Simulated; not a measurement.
This script for cell relaxations under several functionals of HfCo, space group Pm-3m with the program, Python API holds a mistake.

Script `hfco_lattice.py`:
```python
# -*- coding: utf-8 -*-
'''How the lattice of HfCo depends on the functional.'''

import logging
import sys

import dft as az
import numpy as np

logging.basicConfig(stream=sys.stdout, format='%(levelname)s:%(name)s:%(message)s')
log = logging.getLogger('hfco')
log.setLevel(logging.INFO)

def edges_and_angles(cell):
    cell = np.asarray(cell)
    a, b, c = np.linalg.norm(cell, axis=1)
    cosines = cell[1] @ cell[2] / (b * c), cell[0] @ cell[2] / (a * c), cell[0] @ cell[1] / (a * b)
    return (a, b, c, *np.degrees(np.arccos(cosines)))


def main():
    vectors = np.array([
        [3.164, 0.0, 0.0],
        [0.0, 3.164, 0.0],
        [0.0, 0.0, 3.164],
    ])
    system = (
        az.Lattice.of(vectors)
        .atom('Hf', [0.5, 0.5, 0.5])
        .atom('Co', [0.0, 0.0, 0.0])
        .moments(Co=3.2)
    )

    calc = (
        system.calculation()
        .kpoints(spacing=0.22)
        .basis(48 * az.Ry)
        .spin(az.SpinTreatment.COLLINEAR)
        .occupations('fixed')
        .scf(max_iterations=50)
        .relax(cell=True, max_steps=30)
    )

    levels = [('pbesol', 'none'), ('blyp', 'd3bj'), ('lda', 'none')]
    log.info('level            a       b       c    alpha   beta  gamma  V/atom  steps')
    for name, dispersion in levels:
        seen = []
        run = calc.functional(name, dispersion=dispersion).session().plan()
        result = run.execute(on_event=lambda e: seen.append(e) if e['event'] == 'relax_step' else None)
        cell = result.lattice.cell_ang
        label = name if dispersion == 'none' else f'{name}+{dispersion}'
        print('{:13s} {:7.4f} {:7.4f} {:7.4f} {:6.2f} {:6.2f} {:6.2f}'.format(label, *edges_and_angles(cell)), f'{abs(np.linalg.det(cell)) / len(result.lattice.sites):7.3f} {len(seen):5d}')


if __name__ == '__main__':
    main()
```

```console
$ python hfco_lattice.py
INFO:hfco:level            a       b       c    alpha   beta  gamma  V/atom  steps
Traceback (most recent call last):
  File "hfco_lattice.py", line 56, in <module>
    main()
    ~~~~^^
  File "hfco_lattice.py", line 48, in main
    run = calc.functional(name, dispersion=dispersion).session().plan()
          ~~~~~~~~~~~~~~~~~~~~~~~~~~~~~~~~~~~~~~~~~~~~~~~~~~~~^^
  ...
dft.RefusalError: inconsistent input (scf.occupations.method, magnetization): a σ = 0 step fill (method: fixed, or a smearing width below the step floor) cannot realise an odd electron count (43) without a locked total moment — the per-k integer fill puts the same N_el/2 bands in each spin channel; set magnetization.spin_polarized: true with magnetization.spin_locking.lock_magnetization: hard and an odd magnetization.initial_magnetization (the unpaired electron then fills one channel), or use a smearing method with a finite width, such as fermi_dirac
$ echo $?
1
```
(Library frames cut from the traceback.)

What is wrong, and how is it mended?

Mended:

```diff
--- before
+++ after
@@ -38,3 +38,3 @@
         .spin(az.SpinTreatment.COLLINEAR)
-        .occupations('fixed')
+        .occupations('fermi_dirac', width=0.05)
         .scf(max_iterations=50)
```

With that change:

Running `python hfco_lattice.py` prints:
```text
INFO:hfco:level            a       b       c    alpha   beta  gamma  V/atom  steps
DeckWarning: where an SCF of this run starts from atoms to list the orders of its open shells, Co (site 1, from 0) starts with 3.00 μB on its 3d shell, in the place of the 3.20 μB that the deck gives it: its open shells can hold no more by Hund's first rule. To start from spheres of the given moment, type scf.initial_density.shell_occupations: []
pbesol         3.1167  3.1167  3.1167  90.00  90.00  90.00  15.137     5
blyp+d3bj      3.1186  3.1186  3.1186  90.00  90.00  90.00  15.166     5
RunWarning: the starting moments were not kept: the SCF closed with an absolute magnetisation of 4.5e-6 μB, where they sum to 3.2 μB in size (1 site). That is at most 0.1 of that sum. Measured as dr2_m measures the in/out step, that magnetisation stands 3.0e-11 eV from none, at or under the dr2_threshold of 2.0e-7 eV: it is no larger than a step whose dr2_m would equal this threshold. The system may hold no moment; this SCF shows only that its start led to no more than that. This SCF took its [...]
lda            3.0751  3.0751  3.0751  90.00  90.00  90.00  14.540     6
```
(Warnings from the package without file and line, shortened, repeats left out.)

What to keep in mind:
- The SCF didn't keep the moments it started from (some shrank, vanished or turned); what is printed is the state reached.
- Forces vanish by symmetry, so the ions can't move, and the end may be a saddle.
- BLYP and dispersion corrections can be off by several per cent in the lattices of metals, and by several GPa in the pressure at a fixed cell.
- Spin-orbit coupling, which matters for elements this heavy, is left out.
- The structure is a deposited one; some such entries were measured under pressure or heat, so a shift against it needn't be the functional's error alone.
- Run time: 4.5 min on 1 thread of Arm Neoverse V2, on a shared host, peak memory 0.57 GiB.
